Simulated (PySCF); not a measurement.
# C₆H₄FNO₂: NMR shifts and electronic excitations in gas and solvents

Aim: compute the NMR shifts and electronic excitations of C₆H₄FNO₂ (`O=[N+]([O-])c1ccc(F)cc1`), and see what a dielectric continuum does where one was used.

Programs: PySCF 2.14.0, with density-fitted response routines of our own. Each step states its level of theory. These are calculated values for one molecule, in the gas phase or a continuum, unless marked as measured. Atoms count from 0, in the outputs and in this text.

**What was measured.**

From Viesser, Ducati, Tormena, Autschbach, PCCP 2018 (ESI), for a solution: ¹³C shift of C6 in CDCl3 against TMS 166.46 ppm.

From G. Saielli, R. Bini, A. Bagno, Computational 19F NMR. 2. Organic compounds, RSC Adv. 2014, ESI (exp. from Berger-Braun-Kalinowski 1994 and Everett 1995): ¹⁹F shift of F7 against CFCl3 (phase not stated) -102.7 ppm.

The runs below are set against these values where they give the same quantity.

### Step 1. The molecule as given

14 atoms, charge 0, multiplicity 1; geometry from: GFN2-xTB.

Bonds of the start (Å): O0–N1 1.21, N1–O2 1.21, N1–C3 1.44, C3–C4 1.39, C4–C5 1.38, C5–C6 1.39, C6–F7 1.34, C6–C8 1.39, C8–C9 1.38, C9–C3 1.39, C4–H10 1.08, C5–H11 1.08, C8–H12 1.08, C9–H13 1.08.

### Step 2. Relaxing the molecule at PBE0-D3(BJ)/def2-SVP

What the job is given:

```
{"job": {"xc": "PBE0", "basis": "def2-SVP", "d3": "d3bj", "grid": 1, "kind": "geom"}, "charge": 0, "multiplicity": 1}
O      2.761332     1.311283    -0.334857
N      2.308127     0.201127    -0.163243
O      2.967658    -0.810444    -0.068988
C      0.873143     0.074608    -0.062902
C      0.311702    -1.182428     0.131999
C     -1.059988    -1.303025     0.228000
C     -1.838622    -0.159405     0.127377
F     -3.170070    -0.274363     0.220430
C     -1.288430     1.098967    -0.067080
C      0.083448     1.214553    -0.163443
H      0.957826    -2.043790     0.205484
H     -1.532779    -2.259880     0.378921
H     -1.932146     1.960525    -0.138788
H      0.558122     2.171799    -0.315077
```

Launch:

```sh
$ OMP_NUM_THREADS=1 python probes_run.py task.json out
```

This one command runs all jobs of the session in turn.

Standard output:

```text
step   0  E = -535.02917208  max force = 0.016832
step   1  E = -535.03017704  max force = 0.002348
step   2  E = -535.03017209  max force = 0.001840
step   3  E = -535.03019562  max force = 0.000554
step   4  E = -535.03019399  max force = 0.000555
step   5  E = -535.03019567  max force = 0.000495
step   6  E = -535.03019545  max force = 0.000518
step   7  E = -535.03019600  max force = 0.000609
step   8  E = -535.03019664  max force = 0.000353
optimisation converged
```

Wall time 1.7 min (1 thread of Arm Neoverse V1, shared host); peak memory 0.64 GiB.

Relaxation path:

```tsv
step	energy from step 0 (eV)	largest force component (eV/Å)
0	0.0000	0.8655
1	-0.0273	0.1207
2	-0.0272	0.0946
3	-0.0279	0.0285
4	-0.0278	0.0285
5	-0.0279	0.0255
6	-0.0278	0.0266
7	-0.0279	0.0313
8	-0.0279	0.0182
```

Distances of close pairs at the start and the end, largest changes first:

```tsv
bond	before (Å)	after (Å)	change (Å)
N1–C3	1.444	1.466	+0.022
C6–F7	1.340	1.325	-0.014
C8–H12	1.078	1.091	+0.013
C5–H11	1.078	1.091	+0.013
C9–H13	1.079	1.090	+0.011
C4–H10	1.079	1.090	+0.011
C8–C9	1.380	1.389	+0.009
C4–C5	1.380	1.389	+0.009
```

The next job starts from the end point, and lists it.

```tsv
at the end point	value
point group (found at 0.08 Å tolerance)	C2v
rotational constants (GHz, main isotopes)	3.986, 0.807, 0.671
dipole moment (D)	3.16
```

### Step 3. Shielding tensors: PBE0/pcSseg-1 in chloroform

What the job is given:

```
{"job": {"kind": "nmr", "xc": "PBE0", "basis": "pcSseg-1", "solvent": "chloroform", "pop": true}, "charge": 0, "multiplicity": 1}
O      2.966438     1.464242    -0.375695
N      2.537420     0.351886    -0.163291
O      3.213249    -0.643199    -0.024774
C      1.083273     0.197038    -0.066027
C      0.552961    -1.073759     0.139550
C     -0.824658    -1.220191     0.237773
C     -1.631459    -0.090405     0.130211
F     -2.945549    -0.228738     0.231068
C     -1.101353     1.180413    -0.078193
C      0.276207     1.325760    -0.179040
H      1.229840    -1.924332     0.220232
H     -1.286945    -2.195410     0.397961
H     -1.774758     2.035251    -0.156870
H      0.742820     2.297323    -0.341801
```

Level: GIAO PBE0/pcSseg-1 NMR shielding, non-relativistic, IEF-PCM chloroform.

Standard output:

```text
coarse grid: 13320 points
cycle   1  E = -535.0291072361  dE =  2.281e+00  |g| = 1.193e+00  |ddm| = 3.955e+00
cycle   2  E = -534.5508934528  dE =  4.782e-01  |g| = 2.112e+00  |ddm| = 2.036e+00
cycle   3  E = -535.2774622035  dE = -7.266e-01  |g| = 1.169e-01  |ddm| = 1.331e+00
cycle   4  E = -535.2781808384  dE = -7.186e-04  |g| = 9.836e-02  |ddm| = 1.670e-01
cycle   5  E = -535.2804409774  dE = -2.260e-03  |g| = 1.888e-02  |ddm| = 9.089e-02
cycle   6  E = -535.2805246989  dE = -8.372e-05  |g| = 4.342e-03  |ddm| = 1.765e-02
cycle   7  E = -535.2805281370  dE = -3.438e-06  |g| = 2.142e-03  |ddm| = 4.216e-03
final grid: 133752 points
cycle   8  E = -535.3650438540  dE = -1.832e-05  |g| = 1.403e-02  |ddm| = 5.309e-02
cycle   9  E = -535.3649673640  dE =  7.649e-05  |g| = 2.522e-02  |ddm| = 2.871e-02
cycle  10  E = -535.3650775047  dE = -1.101e-04  |g| = 3.806e-03  |ddm| = 1.875e-02
cycle  11  E = -535.3650802917  dE = -2.787e-06  |g| = 7.227e-04  |ddm| = 3.208e-03
cycle  12  E = -535.3650803772  dE = -8.552e-08  |g| = 2.223e-04  |ddm| = 6.157e-04
cycle  13  E = -535.3650803871  dE = -9.888e-09  |g| = 6.588e-05  |ddm| = 2.113e-04
cycle  14  E = -535.3650803878  dE = -7.553e-10  |g| = 2.161e-05  |ddm| = 6.446e-05
converged SCF energy = -535.3650803878

GIAO shielding tensors (ppm)
atom      isotropic    diamagn.    paramagn.     s11        s22        s33       span
  0 O     -263.337     398.037    -661.374   -595.593   -404.529    210.110    805.703
  1 N     -129.050     311.018    -440.068   -266.894   -175.664     55.407    322.301
  2 O     -263.566     398.257    -661.823   -596.367   -404.476    210.146    806.513
  3 C       36.027     257.290    -221.263    -37.635     36.267    109.450    147.086
  4 C       50.838     253.656    -202.818    -41.595     17.101    177.008    218.603
  5 C       62.733     256.468    -193.735    -19.472     40.295    167.378    186.850
  6 C        9.269     253.132    -243.864    -86.558     28.726     85.637    172.195
  7 F      276.314     476.424    -200.110    189.400    259.560    379.983    190.583
  8 C       62.730     256.560    -193.830    -19.449     40.265    167.374    186.824
  9 C       50.860     253.599    -202.738    -41.588     17.135    177.034    218.622
 10 H       22.560      29.726      -7.166     18.575     23.165     25.940      7.365
 11 H       23.762      29.159      -5.397     19.988     24.656     26.641      6.653
 12 H       23.763      28.964      -5.201     19.988     24.658     26.642      6.654
 13 H       22.560      29.591      -7.031     18.577     23.164     25.938      7.361
```

Wall time 25 s (1 thread of Arm Neoverse V1, shared host); peak memory 1.1 GiB.

The references, computed at this level on geometries of the same kind, shield at (ppm): ¹H TMS 31.25, ¹³C TMS 185.2, ¹⁹F CFCl3 179.6, ¹⁵N NH3 267.8, ¹⁷O H2O 341.0. Their shielding less the atom's gives the shift. The references are single molecules in the same continuum, so shifts against H2O, NH3, PH3, H3PO4 or CFCl3 are not on the usual liquid scales and can be off by tens of ppm. Atoms listed in one row are averaged.

```tsv
atoms	environment	σ (ppm)	δ (ppm)	measured
C6	aromatic carbon bearing fluorine	9.3	175.9	166.5 [a]
C3	aromatic carbon bearing nitrogen	36.0	149.1	–
C4, C9	aromatic CH	50.8	134.3	–
C5, C8	aromatic CH	62.7	122.4	–
H10, H13	hydrogen on an aromatic CH	22.56	8.69	–
H11, H12	hydrogen on an aromatic CH	23.76	7.48	–
O0, O2	oxygen bonded to N	-263.5	604.4	–
N1	nitro nitrogen	-129.1	396.8	–
F7	aryl fluorine	276.3	-96.7	-102.7 [b]
```

Sources of the measured values: [a] solution, CDCl3; Viesser, Ducati, Tormena, Autschbach, PCCP 2018 (ESI), against TMS; [b] G. Saielli, R. Bini, A. Bagno, Computational 19F NMR. 2. Organic compounds, RSC Adv. 2014, ESI (exp. from Berger-Braun-Kalinowski 1994 and Everett 1995), against CFCl3.

The run also stored atomic charges by several schemes (e):

```tsv
atoms	Mulliken	IAO	Hirshfeld	ESP fit
O0, O2	-0.33	-0.40	-0.20	-0.45
N1	0.26	0.58	0.24	0.76
C3	0.06	0.01	0.01	0.02
C4, C9	0.00	-0.12	-0.03	-0.18
C5, C8	-0.15	-0.19	-0.05	-0.26
C6	0.36	0.32	0.11	0.38
F7	-0.26	-0.25	-0.07	-0.19
```

Mayer bond orders: O0–N1 1.58, N1–O2 1.58, N1–C3 0.77, C3–C4 1.38, C4–C5 1.43, C5–C6 1.41, C6–F7 0.91, C6–C8 1.41, C8–C9 1.43, C9–C3 1.38.

Ring of atoms C3, C4, C5, C6, C8, C9: NICS(0) -10.3, NICS(1) -11.1, NICS(1)zz -26.0 ppm (means of both faces).

### Step 4. Nuclear shieldings: PBE0/pcSseg-1 in dimethylsulfoxide

The job, as its differences from that of step 3:

```diff
@@ -1,2 +1,2 @@
-{"job": {"kind": "nmr", "xc": "PBE0", "basis": "pcSseg-1", "solvent": "chloroform", "pop": true}, "charge": 0, "multiplicity": 1}
+{"job": {"kind": "nmr", "xc": "PBE0", "basis": "pcSseg-1", "solvent": "dimethylsulfoxide", "pop": false}, "charge": 0, "multiplicity": 1}
 O      2.966438     1.464242    -0.375695
```

With the program's defaults for keys left out, this is: GIAO PBE0/pcSseg-1 NMR shielding, non-relativistic, IEF-PCM dimethylsulfoxide.

Standard output:

```text
coarse grid: 13320 points
cycle   1  E = -535.0347950296  dE =  2.275e+00  |g| = 1.186e+00  |ddm| = 3.954e+00
cycle   2  E = -534.5740359542  dE =  4.608e-01  |g| = 2.083e+00  |ddm| = 1.974e+00
cycle   3  E = -535.2804656961  dE = -7.064e-01  |g| = 1.101e-01  |ddm| = 1.279e+00
cycle   4  E = -535.2811652048  dE = -6.995e-04  |g| = 9.109e-02  |ddm| = 1.513e-01
cycle   5  E = -535.2830561547  dE = -1.891e-03  |g| = 1.719e-02  |ddm| = 8.060e-02
cycle   6  E = -535.2831239766  dE = -6.782e-05  |g| = 4.007e-03  |ddm| = 1.552e-02
cycle   7  E = -535.2831270425  dE = -3.066e-06  |g| = 1.840e-03  |ddm| = 3.832e-03
final grid: 133752 points
cycle   8  E = -535.3676364457  dE = -2.033e-05  |g| = 1.358e-02  |ddm| = 5.316e-02
cycle   9  E = -535.3675735130  dE =  6.293e-05  |g| = 2.350e-02  |ddm| = 2.688e-02
cycle  10  E = -535.3676687359  dE = -9.522e-05  |g| = 3.152e-03  |ddm| = 1.702e-02
cycle  11  E = -535.3676706476  dE = -1.912e-06  |g| = 7.014e-04  |ddm| = 2.702e-03
cycle  12  E = -535.3676707272  dE = -7.954e-08  |g| = 2.173e-04  |ddm| = 6.028e-04
cycle  13  E = -535.3676707363  dE = -9.171e-09  |g| = 6.246e-05  |ddm| = 1.947e-04
cycle  14  E = -535.3676707370  dE = -6.501e-10  |g| = 2.056e-05  |ddm| = 6.044e-05
converged SCF energy = -535.3676707370

GIAO shielding tensors (ppm)
atom      isotropic    diamagn.    paramagn.     s11        s22        s33       span
  0 O     -256.805     398.334    -655.139   -583.409   -397.825    210.818    794.227
  1 N     -130.257     311.035    -441.292   -265.352   -181.199     55.779    321.131
  2 O     -257.047     398.558    -655.605   -584.206   -397.791    210.854    795.060
  3 C       35.796     257.669    -221.873    -37.020     35.404    109.006    146.026
  4 C       50.650     253.534    -202.884    -41.670     16.550    177.071    218.741
  5 C       62.352     256.245    -193.893    -19.590     38.911    167.735    187.325
  6 C        8.984     253.362    -244.378    -87.279     28.965     85.265    172.545
  7 F      276.756     476.566    -199.810    189.965    259.750    380.555    190.590
  8 C       62.349     256.333    -193.984    -19.566     38.881    167.732    187.298
  9 C       50.672     253.479    -202.806    -41.664     16.585    177.096    218.760
 10 H       22.516      29.704      -7.188     18.513     23.137     25.898      7.384
 11 H       23.664      29.018      -5.354     19.854     24.602     26.536      6.682
 12 H       23.665      28.821      -5.156     19.854     24.604     26.536      6.683
 13 H       22.516      29.567      -7.051     18.516     23.136     25.896      7.380
```

It took 22 s on 1 thread of Arm Neoverse V1, shared host; peak memory 1.1 GiB.

This run: δ C6 176.5, C3 149.7, C4 134.8, C5 123.1, H10 8.72, H11 7.57 ppm (means over like atoms).

### Step 5. NMR shieldings: WP04/pcSseg-1 in chloroform

The job, as its differences from that of step 4:

```diff
@@ -1,2 +1,2 @@
-{"job": {"kind": "nmr", "xc": "PBE0", "basis": "pcSseg-1", "solvent": "dimethylsulfoxide", "pop": false}, "charge": 0, "multiplicity": 1}
+{"job": {"kind": "nmr", "xc": "WP04", "basis": "pcSseg-1", "solvent": "chloroform", "pop": false}, "charge": 0, "multiplicity": 1}
 O      2.966438     1.464242    -0.375695
```

Method: GIAO WP04/pcSseg-1 NMR shielding, non-relativistic, IEF-PCM chloroform.

Standard output:

```text
coarse grid: 13320 points
cycle   1  E = -546.6087495807  dE =  2.136e+00  |g| = 1.538e+00  |ddm| = 4.035e+00
cycle   2  E = -545.6551735390  dE =  9.536e-01  |g| = 2.843e+00  |ddm| = 2.917e+00
cycle   3  E = -546.9818737861  dE = -1.327e+00  |g| = 2.641e-01  |ddm| = 2.085e+00
cycle   4  E = -546.9914436787  dE = -9.570e-03  |g| = 1.674e-01  |ddm| = 3.433e-01
cycle   5  E = -546.9974391171  dE = -5.995e-03  |g| = 6.112e-02  |ddm| = 1.702e-01
cycle   6  E = -546.9983629484  dE = -9.238e-04  |g| = 1.024e-02  |ddm| = 5.211e-02
cycle   7  E = -546.9983726190  dE = -9.671e-06  |g| = 8.041e-03  |ddm| = 1.118e-02
cycle   8  E = -546.9983839498  dE = -1.133e-05  |g| = 2.241e-03  |ddm| = 6.235e-03
cycle   9  E = -546.9983849730  dE = -1.023e-06  |g| = 4.569e-04  |ddm| = 1.768e-03
final grid: 133752 points
cycle  10  E = -547.1211767958  dE = -5.524e-05  |g| = 1.066e-02  |ddm| = 7.241e-02
cycle  11  E = -547.1211238646  dE =  5.293e-05  |g| = 2.020e-02  |ddm| = 2.233e-02
cycle  12  E = -547.1211975298  dE = -7.367e-05  |g| = 2.846e-03  |ddm| = 1.484e-02
cycle  13  E = -547.1211989912  dE = -1.461e-06  |g| = 1.107e-03  |ddm| = 2.514e-03
cycle  14  E = -547.1211991853  dE = -1.942e-07  |g| = 3.947e-04  |ddm| = 9.275e-04
cycle  15  E = -547.1211992149  dE = -2.964e-08  |g| = 1.234e-04  |ddm| = 3.603e-04
cycle  16  E = -547.1211992178  dE = -2.809e-09  |g| = 3.010e-05  |ddm| = 1.040e-04
cycle  17  E = -547.1211992179  dE = -1.642e-10  |g| = 1.135e-05  |ddm| = 3.037e-05
converged SCF energy = -547.1211992179

GIAO shielding tensors (ppm)
atom      isotropic    diamagn.    paramagn.     s11        s22        s33       span
  0 O     -289.397     399.579    -688.976   -631.752   -424.835    188.397    820.149
  1 N     -145.652     313.715    -459.368   -278.180   -192.977     34.201    312.380
  2 O     -289.584     399.824    -689.407   -632.476   -424.746    188.471    820.947
  3 C       19.445     258.049    -238.604    -49.803     13.351     94.787    144.590
  4 C       38.684     255.188    -216.503    -53.242      5.456    163.840    217.082
  5 C       49.958     257.596    -207.638    -32.294     27.193    154.974    187.268
  6 C       -4.069     255.180    -259.248    -98.014     14.804     71.004    169.018
  7 F      278.661     480.330    -201.669    192.519    270.756    372.707    180.187
  8 C       49.950     257.588    -207.639    -32.275     27.158    154.966    187.241
  9 C       38.707     255.019    -216.312    -53.236      5.492    163.864    217.099
 10 H       23.136      30.512      -7.376     19.335     23.516     26.556      7.222
 11 H       24.294      29.603      -5.309     20.663     24.864     27.355      6.693
 12 H       24.295      29.334      -5.039     20.663     24.866     27.356      6.694
 13 H       23.135      30.293      -7.158     19.337     23.515     26.555      7.218
```

Run time: 23 s. Hardware: 1 thread of Arm Neoverse V1, shared host; peak memory 1.2 GiB.

This run: δ C6 177.2, C3 153.7, C4 134.4, C5 123.2, H10 8.41, H11 7.25 ppm (means over like atoms).

### Step 6. NMR shieldings: wB97X-D/pcSseg-1 in chloroform

The job, as its differences from that of step 5:

```diff
@@ -1,2 +1,2 @@
-{"job": {"kind": "nmr", "xc": "WP04", "basis": "pcSseg-1", "solvent": "chloroform", "pop": false}, "charge": 0, "multiplicity": 1}
+{"job": {"kind": "nmr", "xc": "wB97X-D", "basis": "pcSseg-1", "solvent": "chloroform", "pop": false}, "charge": 0, "multiplicity": 1}
 O      2.966438     1.464242    -0.375695
```

Level: GIAO wB97X-D/pcSseg-1 NMR shielding, non-relativistic, IEF-PCM chloroform.

Standard output:

```text
coarse grid: 13320 points
cycle   1  E = -535.3706597304  dE =  2.608e+00  |g| = 1.283e+00  |ddm| = 3.916e+00
cycle   2  E = -535.1561839316  dE =  2.145e-01  |g| = 1.814e+00  |ddm| = 1.832e+00
cycle   3  E = -535.6707732772  dE = -5.146e-01  |g| = 8.227e-02  |ddm| = 1.037e+00
cycle   4  E = -535.6717929958  dE = -1.020e-03  |g| = 5.600e-02  |ddm| = 1.110e-01
cycle   5  E = -535.6724796034  dE = -6.866e-04  |g| = 1.338e-02  |ddm| = 4.907e-02
cycle   6  E = -535.6725324608  dE = -5.286e-05  |g| = 4.742e-03  |ddm| = 1.810e-02
cycle   7  E = -535.6725406038  dE = -8.143e-06  |g| = 1.559e-03  |ddm| = 7.545e-03
final grid: 133752 points
cycle   8  E = -535.7597294430  dE = -1.394e-04  |g| = 7.115e-03  |ddm| = 6.379e-02
cycle   9  E = -535.7597280973  dE =  1.346e-06  |g| = 8.319e-03  |ddm| = 1.395e-02
cycle  10  E = -535.7597383211  dE = -1.022e-05  |g| = 7.484e-04  |ddm| = 5.445e-03
cycle  11  E = -535.7597384151  dE = -9.400e-08  |g| = 6.964e-04  |ddm| = 1.138e-03
cycle  12  E = -535.7597385048  dE = -8.976e-08  |g| = 1.558e-04  |ddm| = 6.718e-04
cycle  13  E = -535.7597385128  dE = -7.967e-09  |g| = 6.912e-05  |ddm| = 2.187e-04
cycle  14  E = -535.7597385164  dE = -3.587e-09  |g| = 3.583e-05  |ddm| = 1.778e-04
cycle  15  E = -535.7597385169  dE = -5.173e-10  |g| = 1.077e-05  |ddm| = 5.910e-05
converged SCF energy = -535.7597385169

GIAO shielding tensors (ppm)
atom      isotropic    diamagn.    paramagn.     s11        s22        s33       span
  0 O     -269.699     398.640    -668.339   -603.376   -413.983    208.263    811.639
  1 N     -137.769     311.546    -449.314   -280.235   -188.615     55.545    335.780
  2 O     -269.910     398.856    -668.766   -604.106   -413.941    208.316    812.423
  3 C       35.171     258.316    -223.145    -40.716     38.195    108.033    148.749
  4 C       49.430     254.173    -204.743    -44.886     15.967    177.208    222.094
  5 C       62.038     257.081    -195.043    -21.618     40.304    167.428    189.045
  6 C        8.041     253.605    -245.563    -91.044     29.507     85.661    176.706
  7 F      286.091     476.616    -190.525    202.178    273.364    382.730    180.552
  8 C       62.033     257.177    -195.144    -21.601     40.276    167.423    189.023
  9 C       49.457     254.128    -204.671    -44.871     16.001    177.241    222.112
 10 H       22.625      29.861      -7.235     18.653     23.228     25.995      7.342
 11 H       23.851      29.217      -5.366     20.071     24.733     26.750      6.679
 12 H       23.853      29.014      -5.161     20.072     24.735     26.751      6.680
 13 H       22.625      29.716      -7.091     18.654     23.227     25.993      7.339
```

Run time: 31 s. Hardware: 1 thread of Arm Neoverse V1, shared host; peak memory 1.3 GiB.

This run: δ C6 177.2, C3 150.1, C4 135.8, C5 123.2, H10 8.74, H11 7.51 ppm (means over like atoms).

### Step 7. TDDFT and polarisability: CAM-B3LYP/def2-SVPD

The job, as its differences from that of step 6:

```diff
@@ -1,2 +1,2 @@
-{"job": {"kind": "nmr", "xc": "wB97X-D", "basis": "pcSseg-1", "solvent": "chloroform", "pop": false}, "charge": 0, "multiplicity": 1}
+{"job": {"kind": "uv", "xc": "CAM-B3LYP", "basis": "def2-SVPD", "dynamic": true, "nstates": 6, "ntriplets": 0}, "charge": 0, "multiplicity": 1}
 O      2.966438     1.464242    -0.375695
```

Level: TDDFT CAM-B3LYP/def2-SVPD, vertical, gas phase, core orbitals frozen in the response.

Standard output:

```text
coarse grid: 13320 points
cycle   1  E = -535.0043163765  dE =  2.468e+00  |g| = 1.253e+00  |ddm| = 1.270e+01
cycle   2  E = -534.6710223901  dE =  3.333e-01  |g| = 1.947e+00  |ddm| = 4.654e+00
cycle   3  E = -535.2998209796  dE = -6.288e-01  |g| = 9.515e-02  |ddm| = 3.259e+00
cycle   4  E = -535.3005664121  dE = -7.454e-04  |g| = 7.892e-02  |ddm| = 4.540e-01
cycle   5  E = -535.3020770443  dE = -1.511e-03  |g| = 1.303e-02  |ddm| = 2.131e-01
cycle   6  E = -535.3021231406  dE = -4.610e-05  |g| = 4.487e-03  |ddm| = 5.913e-02
cycle   7  E = -535.3021293019  dE = -6.161e-06  |g| = 1.620e-03  |ddm| = 1.435e-02
final grid: 133752 points
cycle   8  E = -535.4041596561  dE = -3.410e-05  |g| = 5.357e-03  |ddm| = 2.199e-01
cycle   9  E = -535.4041532927  dE =  6.363e-06  |g| = 8.239e-03  |ddm| = 2.950e-02
cycle  10  E = -535.4041652187  dE = -1.193e-05  |g| = 1.287e-03  |ddm| = 1.409e-02
cycle  11  E = -535.4041655301  dE = -3.114e-07  |g| = 3.611e-04  |ddm| = 2.933e-03
cycle  12  E = -535.4041655562  dE = -2.614e-08  |g| = 1.500e-04  |ddm| = 8.000e-04
cycle  13  E = -535.4041655615  dE = -5.292e-09  |g| = 3.959e-05  |ddm| = 5.283e-04
cycle  14  E = -535.4041655620  dE = -5.009e-10  |g| = 1.923e-05  |ddm| = 1.267e-04
converged SCF energy = -535.4041655620

Static polarisability (au): isotropic 85.601, principal 47.631 94.467 114.706

Singlet excitations
state   eV       nm        f      main configurations
  1   4.0987    302.5   0.00014   H-2->L 0.91, H-2->L+2 0.08
  2   4.5912    270.0   0.00043   H-4->L 0.91
  3   5.0250    246.7   0.00627   H-1->L 0.74, H->L+1 0.22
  4   5.0562    245.2   0.23619   H->L 0.94
  5   6.1180    202.7   0.03270   H->L+1 0.54, H-1->L 0.22, H-3->L 0.15
  6   6.5741    188.6   0.20595   H-3->L 0.79, H->L+1 0.10
```

Wall time 66 s (1 thread of Arm Neoverse V1, shared host); peak memory 1.2 GiB.

Frontier orbitals and where they lie:

```tsv
orbital	eV	atoms
HOMO−3	-10.84	O0 42 %, O2 42 %, N1 13 %
HOMO−2	-10.45	O2 44 %, O0 44 %, N1 5 %
HOMO−1	-9.75	C5 20 %, C8 20 %, C9 20 %
HOMO	-9.42	C3 22 %, C6 20 %, F7 11 %
LUMO	-1.65	N1 24 %, O2 19 %, O0 19 %
LUMO+1	-0.27	C9 19 %, C4 19 %, C5 18 %
LUMO+2	0.86	C6 16 %, N1 15 %, C3 13 %
```

With each of the 6 states as a Gaussian band of 0.4 eV half-width at 1/e, the curve within the window shown has maxima at 245 nm (ε 9,800), 189 nm (ε 8,700) L/(mol cm). Beyond the last state computed it falls off for lack of states. The curve at chosen wavelengths:

| nm | ε (L/mol/cm) |
| --- | --- |
| 180 | 4789 |
| 187 | 8521 |
| 194 | 7438 |
| 201 | 4131 |
| 208 | 1910 |
| 215 | 1168 |
| 222 | 2035 |
| 229 | 4620 |
| 236 | 7845 |
| 243 | 9727 |
| 250 | 9191 |
| 257 | 6904 |
| 264 | 4277 |
| 270 | 2494 |
| 277 | 1173 |
| 284 | 495 |
| 291 | 193 |
| 298 | 73 |
| 305 | 29 |
| 312 | 13 |
| 319 | 7 |
| 326 | 4 |
| 333 | 3 |
| 340 | 2 |
| 347 | 1 |
| 354 | 1 |

Further results of this job:

```tsv
property	computed
dipole moment (D)	3.24
polarisability (Å³)	12.68
HOMO–LUMO gap (eV)	7.77
−ε(HOMO) (eV)	9.42
C6 with itself (au)	2860
```

(Part 1 of 2 ends here.)
